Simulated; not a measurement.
# GdOF: from a guess to a relaxed structure, part 4 of 4

Where does this trial cell of GdOF go when cell and atoms are let free?

DFT PBE, scalar-relativistic, plane waves, PAW.

## Step 5: Relaxation on the finer mesh

The end of the coarse run is made exact in the group found at a tolerance of 0.06 Å and reduced to its primitive cell.

Input file input.yaml:

```yaml
crystal:
  lattice:
    - [3.8192078218, 0.0, 0.0]
    - [-1.9096039109, 3.307530996, 0.0]
    - [0.0, 0.0, 2.9568453207]
  atoms:
    - { symbol: Gd, position: [0.0, 0.0, 0.0], spin: 7.56 }
    - { symbol: O, position: [0.6666666667, 0.3333333333, 0.5] }
    - { symbol: F, position: [0.3333333333, 0.6666666667, 0.5] }
basis:
  ecutwfc: 420
kpoints:
  mp_grid: { grid: [12, 12, 16] }
hamiltonian:
  xc: pbe
scf:
  occupations: { method: gaussian, width: 0.1 }
output:
  forces: true
  stress: true
  eigenvalues: true
  populations: true
magnetization:
  spin_polarized: true
relax:
  adjacent_minimum: "off"
  f_tol: 0.01
  max_steps: 80
  cell: { stress_tol: 0.05 }
```

Launch:

```
$ dft run input.yaml --threads 1 --pin off --max-ram 2560MiB --backend cpu --events-out ev --progress --plain --runs-dir out
```

Log:

```text
Warning: RAYON_NUM_THREADS=1 ignored (pool sized by the plan → 1); use --threads N
Gd: projections on atomic orbitals take those of the free atom [Kr 4d10] 4f7 5s2 5p6 5d1 6s2, of charge +0.00 (hamiltonian.pseudopotentials.projection_atoms); the dataset's partial waves leave at most 2.5e-4 of an orbital's norm unspanned inside its sphere
[... 10 set-up lines as earlier in the session ...]
Crystal: 3 atoms, lattice volume = 37.351 Å³
Basis set: ecut = 420 eV, 729 PW (Γ), exchange–correlation on 54×54×40 points (8 copies of the dense FFT grid, shifted against one another)
Bands: 24, of which v1, the nominal top of the filled ones, is band 16 counted from 1 (15 counted from 0)
[... 2 set-up lines as earlier in the session ...]
Magnetic group: BNS 187.209 (UNI 1439), of the structure as read, at distance tolerance 3.3e-5 Å
k-points: 171 of 2304 (time reversal used)
[... 8 set-up lines as earlier in the session ...]
Starting moments: Σ|m| = 7.56 μB on 1 of 3 sites
[... 2 set-up lines as earlier in the session ...]
SCF iter   1: F=—  HF=-10717.018660 eV  |F-HF|=—  |Δ(HF+E_count)|=         —  Δρ=1.83e-1 (↑1.83e-1 ↓1.78e-1)  dr2=5.49e1  dr2_m=3.39e-2  M=6.725 μB ∫|m|=6.842 μB  β_m=0.30  ethr=3.10e-3  ⟨swp⟩=5.0  Hψ=32782  notcnv=0
Mixer restart at iter 1: flushing history
preconditioner: auto → none  [metal: Δε(μ)=0.006 eV  Ē_g=12.189 eV  σ=0.100 eV  W_gap=0.03  n_scr=8 (ndim 8)  ℏωp=32.7 eV  f_vac=0.000  D(μ)=3.77/eV (n_scr^D=46)  sad-step TF]
SCF iter   2: F=—  HF=-10710.495141 eV  |F-HF|=—  |Δ(HF+E_count)|=    6.52e0  Δρ=3.52e-2 (↑3.52e-2 ↓2.77e-2)  dr2=1.54e0  dr2_m=6.60e-2  M=6.875 μB ∫|m|=6.875 μB  β_m=0.31  ethr=3.10e-3  ⟨swp⟩=4.0  Hψ=22309  notcnv=0  defer=455
SCF iter   3: F=—  HF=-10710.052772 eV  |F-HF|=—  |Δ(HF+E_count)|=   4.42e-1  Δρ=2.46e-2 (↑2.46e-2 ↓2.21e-2)  dr2=3.99e-1  dr2_m=6.37e-2  M=6.949 μB ∫|m|=6.949 μB  β_m=0.52  ethr=3.10e-3  ⟨swp⟩=2.6  Hψ=13775  notcnv=0  defer=430
SCF iter   4: F=—  HF=-10710.243667 eV  |F-HF|=—  |Δ(HF+E_count)|=   1.91e-1  Δρ=2.24e-2 (↑2.21e-2 ↓2.24e-2)  dr2=5.26e-1  dr2_m=2.09e-2  M=7.005 μB ∫|m|=7.006 μB  β_m=0.46  ethr=1.29e-3  ⟨swp⟩=2.8  Hψ=17894  notcnv=0  defer=531
SCF iter   5: F=—  HF=-10710.165354 eV  |F-HF|=—  |Δ(HF+E_count)|=   7.83e-2  Δρ=1.72e-2 (↑1.02e-2 ↓1.72e-2)  dr2=2.52e-1  dr2_m=2.37e-2  M=7.003 μB ∫|m|=7.003 μB  β_m=0.52  ethr=1.29e-3  ⟨swp⟩=2.9  Hψ=16623  notcnv=0  defer=690
SCF iter   6: F=—  HF=-10710.239191 eV  |F-HF|=—  |Δ(HF+E_count)|=   7.38e-2  Δρ=9.63e-3 (↑4.19e-3 ↓9.63e-3)  dr2=4.40e-2  dr2_m=4.56e-3  M=7.017 μB ∫|m|=7.017 μB  β_m=0.46  ethr=8.13e-4  ⟨swp⟩=2.2  Hψ=12899  notcnv=0  defer=704
SCF iter   7: F=—  HF=-10710.260400 eV  |F-HF|=—  |Δ(HF+E_count)|=   2.12e-2  Δρ=4.03e-3 (↑1.52e-3 ↓4.03e-3)  dr2=2.37e-3  dr2_m=2.14e-3  M=7.018 μB ∫|m|=7.018 μB  β_m=0.66  ethr=1.42e-4  ⟨swp⟩=2.5  Hψ=16502  notcnv=0  defer=707
SCF iter   8: F=—  HF=-10710.271278 eV  |F-HF|=—  |Δ(HF+E_count)|=   1.09e-2  Δρ=1.63e-3 (↑1.63e-3 ↓1.02e-3)  dr2=9.15e-4  dr2_m=4.12e-4  M=7.020 μB ∫|m|=7.021 μB  β_m=0.71  ethr=7.66e-6  ⟨swp⟩=2.1  Hψ=17047  notcnv=0  defer=691
SCF iter   9: F=—  HF=-10710.271436 eV  |F-HF|=—  |Δ(HF+E_count)|=   1.58e-4  Δρ=7.86e-4 (↑7.86e-4 ↓6.76e-4)  dr2=3.49e-5  dr2_m=1.73e-4  M=7.018 μB ∫|m|=7.018 μB  β_m=0.85  ethr=2.95e-6  ⟨swp⟩=2.1  Hψ=11246  notcnv=0  defer=691
SCF iter  10: F=—  HF=-10710.271577 eV  |F-HF|=—  |Δ(HF+E_count)|=   1.41e-4  Δρ=3.00e-4 (↑2.89e-4 ↓3.00e-4)  dr2=1.41e-4  dr2_m=3.90e-6  M=7.015 μB ∫|m|=7.015 μB  β_m=0.77  ethr=1.13e-7  ⟨swp⟩=2.4  Hψ=13749  notcnv=0  defer=691
SCF iter  11: F=—  HF=-10710.271571 eV  |F-HF|=—  |Δ(HF+E_count)|=   6.13e-6  Δρ=7.68e-5 (↑5.73e-5 ↓7.68e-5)  dr2=3.90e-6  dr2_m=7.20e-7  M=7.014 μB ∫|m|=7.015 μB  β_m=0.84  ethr=1.13e-7  ⟨swp⟩=2.0  Hψ=13185  notcnv=0  defer=691
SCF iter  12: F=—  HF=-10710.271601 eV  |F-HF|=—  |Δ(HF+E_count)|=   2.97e-5  Δρ=2.30e-5 (↑1.46e-5 ↓2.30e-5)  dr2=4.50e-7  dr2_m=1.68e-8  M=7.014 μB ∫|m|=7.015 μB  β_m=0.76  ethr=1.26e-8  ⟨swp⟩=2.0  Hψ=13534  notcnv=0  defer=691
SCF iter  13: F=-10710.271601 eV  HF=-10710.271601 eV  |F-HF|=3.54e-8  |Δ(HF+E_count)|=   5.43e-8  Δρ=6.53e-6 (↑6.53e-6 ↓5.48e-6)  dr2=3.86e-8  dr2_m=3.09e-9  M=7.014 μB ∫|m|=7.015 μB  ethr=3.23e-10  ⟨swp⟩=9.5  Hψ=42650  notcnv=0
SCF 1 converged in 13 iterations: F = -10710.271601 eV  dr2 = 3.86e-8
relax step   1: F+E_penalty+E_count = -10710.27160077 eV  Δ(F+E_penalty+E_count) = +0.000e0 eV  max|allowed force component| = 1.141e-16 eV/Å  Δτ_max = 0.0000 Å  P = +0.129 GPa  Ω = 37.351 Å³  (13 SCF iters, dr2 threshold 1.00e-7 eV, accepted)
Crystal: 3 atoms, lattice volume = 37.460 Å³
[... 1 set-up line as earlier in the session ...]
Starting moments: Σ|m| = 7.56 μB on 1 of 3 sites; this step starts from the density that it was given
Initial wavefunctions: those handed on with the density
iter 1 solved again at ethr=6.34e-7 eV; its pass at ethr=3.10e-3 eV (dr2=1.96e-4 eV) is discarded
SCF iter   1: F=—  HF=-10710.270673 eV  |F-HF|=—  |Δ(HF+E_count)|=         —  Δρ=9.59e-4 (↑8.67e-4 ↓9.59e-4)  dr2=2.28e-4  dr2_m=2.32e-4  M=7.013 μB ∫|m|=7.014 μB  β_m=0.65  ethr=6.34e-7  ⟨swp⟩=3.0  Hψ=43285  notcnv=0
preconditioner: auto → none  [metal: Δε(μ)=0.039 eV  Ē_g=13.032 eV  σ=0.100 eV  W_gap=0.21  n_scr=8 (ndim 8)  ℏωp=32.7 eV  f_vac=0.000  D(μ)=0.32/eV (n_scr^D=0)]
SCF iter   2: F=—  HF=-10710.270793 eV  |F-HF|=—  |Δ(HF+E_count)|=   1.21e-4  Δρ=7.07e-4 (↑5.91e-4 ↓7.07e-4)  dr2=3.79e-4  dr2_m=4.83e-5  M=7.014 μB ∫|m|=7.015 μB  β_m=0.42  ethr=6.34e-7  ⟨swp⟩=2.0  Hψ=13513  notcnv=0
SCF iter   3: F=—  HF=-10710.270742 eV  |F-HF|=—  |Δ(HF+E_count)|=   5.10e-5  Δρ=4.09e-4 (↑4.09e-4 ↓3.81e-4)  dr2=1.00e-4  dr2_m=3.32e-5  M=7.014 μB ∫|m|=7.014 μB  β_m=0.39  ethr=6.34e-7  ⟨swp⟩=2.0  Hψ=13128  notcnv=0
SCF iter   4: F=—  HF=-10710.270747 eV  |F-HF|=—  |Δ(HF+E_count)|=   5.12e-6  Δρ=2.28e-4 (↑2.03e-4 ↓2.28e-4)  dr2=2.09e-5  dr2_m=9.58e-6  M=7.014 μB ∫|m|=7.014 μB  β_m=0.34  ethr=3.23e-7  ⟨swp⟩=2.1  Hψ=9867  notcnv=0
SCF iter   5: F=—  HF=-10710.270748 eV  |F-HF|=—  |Δ(HF+E_count)|=   3.95e-7  Δρ=7.62e-5 (↑6.43e-5 ↓7.62e-5)  dr2=4.93e-7  dr2_m=1.51e-6  M=7.014 μB ∫|m|=7.015 μB  β_m=0.42  ethr=6.73e-8  ⟨swp⟩=2.0  Hψ=12292  notcnv=0
SCF iter   6: F=-10710.270749 eV  HF=-10710.270749 eV  |F-HF|=2.48e-8  |Δ(HF+E_count)|=   1.01e-6  Δρ=2.55e-5 (↑2.55e-5 ↓2.12e-5)  dr2=1.28e-7  dr2_m=1.43e-7  M=7.014 μB ∫|m|=7.015 μB  ethr=9.68e-10  ⟨swp⟩=3.3  Hψ=33260  notcnv=0
SCF 2 converged in 6 iterations: F = -10710.270749 eV  dr2 = 1.28e-7
relax step   2: F+E_penalty+E_count = -10710.27074890 eV  Δ(F+E_penalty+E_count) = +8.519e-4 eV  max|allowed force component| = 3.346e-16 eV/Å  Δτ_max = 0.0000 Å  P = -0.131 GPa  Ω = 37.460 Å³  energy of the carried Pulay correction = -4.149e-4 eV  (6 SCF iters, dr2 threshold 3.00e-7 eV, rejected (line search))
Crystal: 3 atoms, lattice volume = 37.386 Å³
iter 1 solved again at ethr=3.48e-7 eV; its pass at ethr=3.10e-3 eV (dr2=1.08e-4 eV) is discarded
SCF iter   1: F=—  HF=-10710.271492 eV  |F-HF|=—  |Δ(HF+E_count)|=         —  Δρ=6.81e-4 (↑6.26e-4 ↓6.81e-4)  dr2=1.24e-4  dr2_m=1.16e-4  M=7.015 μB ∫|m|=7.015 μB  β_m=0.65  ethr=3.48e-7  ⟨swp⟩=3.0  Hψ=42862  notcnv=0
preconditioner: auto → none  [metal: Δε(μ)=0.007 eV  Ē_g=13.036 eV  σ=0.100 eV  W_gap=0.04  n_scr=8 (ndim 8)  ℏωp=32.7 eV  f_vac=0.000  D(μ)=0.36/eV (n_scr^D=0)]
SCF iter   2: F=—  HF=-10710.271554 eV  |F-HF|=—  |Δ(HF+E_count)|=   6.28e-5  Δρ=5.26e-4 (↑4.32e-4 ↓5.26e-4)  dr2=2.25e-4  dr2_m=2.46e-5  M=7.014 μB ∫|m|=7.014 μB  β_m=0.41  ethr=3.48e-7  ⟨swp⟩=2.0  Hψ=13518  notcnv=0
SCF iter   3: F=—  HF=-10710.271525 eV  |F-HF|=—  |Δ(HF+E_count)|=   2.99e-5  Δρ=3.06e-4 (↑3.06e-4 ↓2.80e-4)  dr2=5.69e-5  dr2_m=1.78e-5  M=7.015 μB ∫|m|=7.015 μB  β_m=0.38  ethr=3.48e-7  ⟨swp⟩=2.0  Hψ=12850  notcnv=0
SCF iter   4: F=—  HF=-10710.271526 eV  |F-HF|=—  |Δ(HF+E_count)|=   1.52e-6  Δρ=1.61e-4 (↑1.44e-4 ↓1.61e-4)  dr2=8.91e-6  dr2_m=5.20e-6  M=7.014 μB ∫|m|=7.015 μB  β_m=0.34  ethr=1.84e-7  ⟨swp⟩=2.2  Hψ=9771  notcnv=0
SCF iter   5: F=—  HF=-10710.271527 eV  |F-HF|=—  |Δ(HF+E_count)|=   6.89e-7  Δρ=5.39e-5 (↑4.72e-5 ↓5.39e-5)  dr2=2.29e-7  dr2_m=7.88e-7  M=7.014 μB ∫|m|=7.015 μB  β_m=0.42  ethr=2.88e-8  ⟨swp⟩=2.0  Hψ=12543  notcnv=0
SCF iter   6: F=—  HF=-10710.271527 eV  |F-HF|=—  |Δ(HF+E_count)|=   5.08e-7  Δρ=1.67e-5 (↑1.67e-5 ↓1.35e-5)  dr2=4.04e-8  dr2_m=6.45e-8  M=7.014 μB ∫|m|=7.015 μB  β_m=0.46  ethr=7.38e-10  ⟨swp⟩=2.0  Hψ=13402  notcnv=0
SCF iter   7: F=—  HF=-10710.271527 eV  |F-HF|=—  |Δ(HF+E_count)|=   5.67e-8  Δρ=4.12e-6 (↑4.12e-6 ↓3.12e-6)  dr2=1.14e-9  dr2_m=3.96e-9  M=7.014 μB ∫|m|=7.015 μB  β_m=0.71  ethr=1.30e-10  ⟨swp⟩=2.0  Hψ=13366  notcnv=0
SCF iter   8: F=—  HF=-10710.271527 eV  |F-HF|=—  |Δ(HF+E_count)|=   1.08e-8  Δρ=1.78e-6 (↑1.50e-6 ↓1.78e-6)  dr2=1.69e-10  dr2_m=8.82e-10  M=7.014 μB ∫|m|=7.015 μB  β_m=0.85  ethr=3.69e-12  ⟨swp⟩=2.5  Hψ=13943  notcnv=0
SCF iter   9: F=—  HF=-10710.271527 eV  |F-HF|=—  |Δ(HF+E_count)|=   1.72e-9  Δρ=6.48e-7 (↑3.76e-7 ↓6.48e-7)  dr2=5.18e-11  dr2_m=8.52e-11  M=7.014 μB ∫|m|=7.015 μB  β_m=0.93  ethr=1.00e-12  ⟨swp⟩=2.5  Hψ=13724  notcnv=0
SCF iter  10: F=—  HF=-10710.271527 eV  |F-HF|=—  |Δ(HF+E_count)|=  9.82e-11  Δρ=9.74e-8 (↑9.74e-8 ↓6.96e-8)  dr2=2.54e-12  dr2_m=1.85e-12  M=7.014 μB ∫|m|=7.015 μB  β_m=0.96  ethr=1.00e-12  ⟨swp⟩=2.3  Hψ=12012  notcnv=0
SCF iter  11: F=-10710.271527 eV  HF=-10710.271527 eV  |F-HF|=3.64e-12  |Δ(HF+E_count)|=  7.28e-12  Δρ=4.65e-8 (↑2.98e-8 ↓4.65e-8)  dr2=1.84e-12  dr2_m=8.35e-14  M=7.014 μB ∫|m|=7.015 μB  ethr=1.00e-12  ⟨swp⟩=4.3  Hψ=34118  notcnv=0
SCF 3 converged in 11 iterations: F = -10710.271527 eV  dr2 = 1.84e-12
relax step   3: F+E_penalty+E_count = -10710.27152730 eV  Δ(F+E_penalty+E_count) = +7.348e-5 eV  max|allowed force component| = 9.406e-17 eV/Å  Δτ_max = 0.0000 Å  P = +0.035 GPa  Ω = 37.386 Å³  energy of the carried Pulay correction = -1.337e-4 eV  (11 SCF iters, accepted)
[... 10 lines left out ...]
relax step   4: F+E_penalty+E_count = -10710.27165598 eV  Δ(F+E_penalty+E_count) = -1.287e-4 eV  max|allowed force component| = 1.156e-16 eV/Å  Δτ_max = 0.0000 Å  P = +0.043 GPa  Ω = 37.386 Å³  stress off target by 5.01e-2 GPa  SCF on the basis re-selected at this cell (its energy is not comparable with the rows above)  (6 SCF iters)
[... 11 lines left out ...]
relax step   5: F+E_penalty+E_count = -10710.27161884 eV  Δ(F+E_penalty+E_count) = +3.714e-5 eV  max|allowed force component| = 4.780e-17 eV/Å  Δτ_max = 0.0000 Å  P = +0.007 GPa  Ω = 37.396 Å³  energy of the carried Pulay correction = -3.873e-5 eV  (6 SCF iters, dr2 threshold 6.28e-9 eV, accepted)
iter 1 solved again at ethr=8.77e-9 eV; its pass at ethr=3.10e-3 eV (dr2=2.72e-6 eV) is discarded
SCF iter   1: F=—  HF=-10710.271669 eV  |F-HF|=—  |Δ(HF+E_count)|=         —  Δρ=2.25e-6 (↑1.84e-6 ↓2.25e-6)  dr2=7.10e-10  dr2_m=3.70e-10  M=7.014 μB ∫|m|=7.015 μB  β_m=0.65  ethr=8.77e-9  ⟨swp⟩=4.1  Hψ=62823  notcnv=0
preconditioner: auto → none  [metal: Δε(μ)=0.027 eV  Ē_g=13.037 eV  σ=0.100 eV  W_gap=0.15  n_scr=8 (ndim 8)  ℏωp=32.7 eV  f_vac=0.000  D(μ)=0.35/eV (n_scr^D=0)]
SCF iter   2: F=—  HF=-10710.271669 eV  |F-HF|=—  |Δ(HF+E_count)|=   7.68e-9  Δρ=9.70e-7 (↑9.70e-7 ↓7.68e-7)  dr2=2.41e-10  dr2_m=1.36e-10  M=7.014 μB ∫|m|=7.015 μB  β_m=0.57  ethr=2.29e-12  ⟨swp⟩=2.7  Hψ=15662  notcnv=0
SCF iter   3: F=—  HF=-10710.271669 eV  |F-HF|=—  |Δ(HF+E_count)|=  1.89e-10  Δρ=7.88e-7 (↑5.15e-7 ↓7.88e-7)  dr2=1.89e-10  dr2_m=7.18e-11  M=7.014 μB ∫|m|=7.015 μB  β_m=0.56  ethr=1.00e-12  ⟨swp⟩=2.0  Hψ=13137  notcnv=0
SCF iter   4: F=—  HF=-10710.271669 eV  |F-HF|=—  |Δ(HF+E_count)|=  8.37e-11  Δρ=4.19e-7 (↑4.19e-7 ↓2.19e-7)  dr2=2.04e-11  dr2_m=3.04e-11  M=7.014 μB ∫|m|=7.015 μB  β_m=0.73  ethr=1.00e-12  ⟨swp⟩=2.0  Hψ=13023  notcnv=0
SCF iter   5: F=—  HF=-10710.271669 eV  |F-HF|=—  |Δ(HF+E_count)|=  5.46e-11  Δρ=4.86e-7 (↑1.93e-7 ↓4.86e-7)  dr2=1.93e-10  dr2_m=9.09e-12  M=7.014 μB ∫|m|=7.015 μB  β_m=0.57  ethr=1.00e-12  ⟨swp⟩=2.0  Hψ=10593  notcnv=0  recentre
SCF iter   6: F=—  HF=-10710.271669 eV  |F-HF|=—  |Δ(HF+E_count)|=  9.09e-12  Δρ=2.24e-7 (↑2.24e-7 ↓1.06e-7)  dr2=3.24e-11  dr2_m=2.58e-12  M=7.014 μB ∫|m|=7.015 μB  β_m=0.49  ethr=1.00e-12  ⟨swp⟩=2.5  Hψ=11555  notcnv=0
SCF iter   7: F=-10710.271669 eV  HF=-10710.271669 eV  |F-HF|=0.00e0  |Δ(HF+E_count)|=  1.82e-12  Δρ=6.86e-8 (↑4.75e-8 ↓6.86e-8)  dr2=1.37e-12  dr2_m=5.59e-13  M=7.014 μB ∫|m|=7.015 μB  ethr=1.00e-12  ⟨swp⟩=4.6  Hψ=34079  notcnv=0
SCF 6 converged in 7 iterations: F = -10710.271669 eV  dr2 = 1.37e-12
relax step   6: F+E_penalty+E_count = -10710.27166887 eV  Δ(F+E_penalty+E_count) = -5.003e-5 eV  max|allowed force component| = 4.780e-17 eV/Å  Δτ_max = 0.0000 Å  P = +0.009 GPa  Ω = 37.396 Å³  stress off target by 9.09e-3 GPa  SCF on the basis re-selected at this cell (its energy is not comparable with the rows above)  (7 SCF iters)
basis re-selected at this cell: Δ(F+E_penalty+E_count) = -5.003e-5 eV, ΔP = +0.001 GPa vs the last step (what re-selecting the basis moved, of the pressure what is left beyond the Pulay correction that the steps carried, after the strain that the cell walked since its last selection, with what the two solves' SCF thresholds leave and, on support functions, any second-order correction that the steps lacked; it is no measure of the basis error at this ecutwfc). This SCF's stress stands 9.09e-3 GPa from its target on what of the cell is left free (relax.cell.stress_tol is 5.00e-2 GPa) and its largest allowed force component is 4.78e-17 eV/Å (relax.f_tol is 1.00e-2 eV/Å): within both
SCF converged after 7 iterations
Magnetization: 7.0142 μB (19.0071 up, 11.9929 down)
Absolute magnetization: 7.0147 μB (∫|ρ↑−ρ↓|, with the PAW one-centre terms)
Spin contamination: 0.0203 ħ² per cell (⟨S²⟩ above its minimum at these occupations)
Per-site moments (μB) at R_I (Å): [(6.862261439309098, 1.0955002992093463), (0.016354589286492898, 0.9095578295626389), (0.018565882404398867, 0.9095578295626389)]
Free energy (F): -10710.271669 eV
Harris-Foulkes:  -10710.271669 eV  (|F-HF|=0.00e0)
Internal energy: -10710.269928 eV  (E = F + TS)
E sigma→0 (E₀):  -10710.270798 eV
Entropy (-TS):   -0.001741 eV (-0.580 meV/atom)
Fermi energy:    13.578199 eV
--- Per-component energies (eV) ---
  E_band       = 56.443376
  E_kinetic    = 781.693807
  E_local      = -2360.799041  (includes V_loc(G=0)·N_el)
  E_nonlocal   = 414.222282
  E_hartree    = 938.969117
  E_xc         = -387.168712
  E_vxc        = -449.872092  (∫ρ·V_xc dr)
  E_paw        = -6808.988332  (= ΣΔE_a)
  E_vpaw       = -206.744187  (= ΣTr[D̂ρ^β])
  E_aug_tail   = 0.004386  (compensation charges beyond the density's cutoff)
  E_ewald      = -3288.203436
  E_smearing   = -0.001741  (= −TS)
  E_closure    = -0.000000  (closes the sum)
  Σ components = -10710.271669   (vs F -10710.271669, Δ=0.00e0)
--- Forces (eV/Å), atoms counted from 1 ---
  atom   1  Gd    -0.00000000     0.00000000     0.00000000
  atom   2  O      0.00000000     0.00000000     0.00000000
  atom   3  F     -0.00000000    -0.00000000    -0.00000000
  max |Σ_I F_I| component: 2.31e-17 eV/Å
--- Stress (GPa, compression-positive) ---
        0.009090       0.000000       0.000000
       -0.000000       0.009090      -0.000000
       -0.000000      -0.000000       0.007889
  P = ⅓ Tr σ = 0.0087 GPa (0.087 kbar)
--- Band table (eV; the first three rows and the last of 342) ---
  k-point 0 ↑: bands = ["-31.4145", "-9.9478", "-8.5625", "-8.5625", "-8.0326", "-2.7225", "7.6838", "7.6838", "8.8082", "9.1476", "9.1476", "9.3934", "9.3934", "9.4129", "9.4350", "9.7257", "12.4046", "12.4046", "12.8899", "13.0763", "16.9605", "18.9013", "18.9013", "19.9667"]
  k-point 1 ↑: bands = ["-31.4067", "-9.9672", "-8.5532", "-8.5532", "-8.0859", "-2.6979", "7.6955", "7.6955", "8.7383", "9.1530", "9.1530", "9.4010", "9.4038", "9.4038", "9.4352", "9.6754", "12.3646", "12.3646", "12.8013", "13.2858", "17.1837", "18.7911", "18.7911", "19.8854"]
  k-point 2 ↑: bands = ["-31.3842", "-10.0306", "-8.5266", "-8.5266", "-8.2236", "-2.6294", "7.7277", "7.7277", "8.5295", "9.1691", "9.1691", "9.3597", "9.4344", "9.4344", "9.4358", "9.5705", "12.2495", "12.2495", "12.5092", "13.9744", "17.7691", "18.4939", "18.4939", "19.6692"]
  k-point 170 ↓: bands = ["-28.1060", "-9.6480", "-7.8045", "-6.3120", "-6.3021", "-2.8018", "7.9269", "8.1495", "8.8377", "10.4866", "10.9199", "13.6495", "14.3287", "14.5510", "14.5531", "14.5858", "14.6400", "14.6423", "14.6601", "18.6032", "19.5507", "20.0913", "20.4454", "20.9682"]
--- Relaxed structure (4 steps of the walk, 3 accepted, 2 SCFs on fresh bases) ---
  F+E_penalty+E_count = -10710.27166887 eV   max|allowed force component| = 4.780e-17 eV/Å   (the final SCF, on the basis selected at the relaxed cell)
  cell:  # Å, volume = 37.3959 Å³
    - [3.8191524199383364, -3.075420767753728e-21, -8.530600404711428e-20]
    - [-1.9095762099691682, 3.307483016591414, 4.265300202355709e-20]
    - [-6.604423499946285e-20, -4.3477243652817e-35, 2.9604574545341245]
  atoms:
    - { symbol: Gd, position: [9.888548560592738e-36, 6.469847638660477e-36, 5.201723073038972e-36] }
    - { symbol: O, position: [0.6666666666666666, 0.33333333333333337, 0.5] }
    - { symbol: F, position: [0.33333333333333337, 0.6666666666666667, 0.5] }
--- Löwdin populations: 3 sites ---
  site symbol       q [e]    m [muB]
     0     Gd     16.9191     6.9654
     1      O      6.6129     0.0251
     2      F      7.3950     0.0229
  spilling = 0.002354 (of n_electrons = 31.000000)
```

It took 3.7 min on 1 thread of Arm Neoverse V2, shared host; peak memory 0.57 GiB.

The steps of the relaxation:

```csv
step,energy from step 1 (eV/cell),largest force component (eV/Å),pressure (GPa),volume (Å³)
1,0.0000,0.0000,0.13,37.35
2,0.0009,0.0000,-0.13,37.46
3,0.0001,0.0000,0.04,37.39
4,-0.0001,0.0000,0.04,37.39
5,0.0000,0.0000,0.01,37.40
6,-0.0001,0.0000,0.01,37.40
```

Step 1 is the start. Steps 4, 6 each repeat the geometry before them on a plane-wave basis chosen anew, so the energy can jump there without any move. Step 2 was tried and not accepted.

|  | before | after | change |
| --- | --- | --- | --- |
| a (Å) | 3.819 | 3.819 | 0.0 % |
| b (Å) | 3.819 | 3.819 | 0.0 % |
| c (Å) | 2.957 | 2.960 | +0.1 % |
| volume (Å³/atom) | 12.45 | 12.47 | +0.1 % |
| shortest distance (Å) | 2.205 | 2.205 | 0.0 % |
| space group (0.01 Å) | P-6m2 | P-6m2 | same |

Forces and stress were held to the start's 12 operations: a distortion of lower symmetry was not tested.

Site by site:

| atom | moment in the atom's sphere (μB) | Löwdin electrons |
| --- | --- | --- |
| Gd1 | 6.86 | 16.92 |
| O2 | 0.02 | 6.61 |
| F3 | 0.02 | 7.40 |

## Step 6: Results

What follows sums up all 4 parts. Changes of volume or cell count from the first structure of part 1.

| quantity | value |
| --- | --- |
| symmetry at the end (tolerance 0.05 Å) | space group P-6m2 (No. 187) |
| conventional cell | a = 3.819 Å, b = 3.819 Å, c = 2.960 Å, α = 90.00°, β = 90.00°, γ = 120.00° |
| volume | 12.47 Å³/atom |
| energy over the elements (uncorrected; H, N, O, F and Cl as molecules) | -2.49 eV/atom |
| gap on the mesh | none (metal) |
| total moment | 7.01 μB/cell |

**Reading.** The space group P-6m2 (No. 187) is kept, and the volume per atom shrinks by 29.8 % from the first guess. A negative formation energy is needed for stability but isn't enough; other structures and compounds were not set against it here. No finished test with a distortion of lower symmetry is shown, so the end may be a saddle point. The runs treat Gd without spin-orbit coupling. The open f shell has no Hubbard U here, which places its levels poorly. Other magnetic orders were not searched.
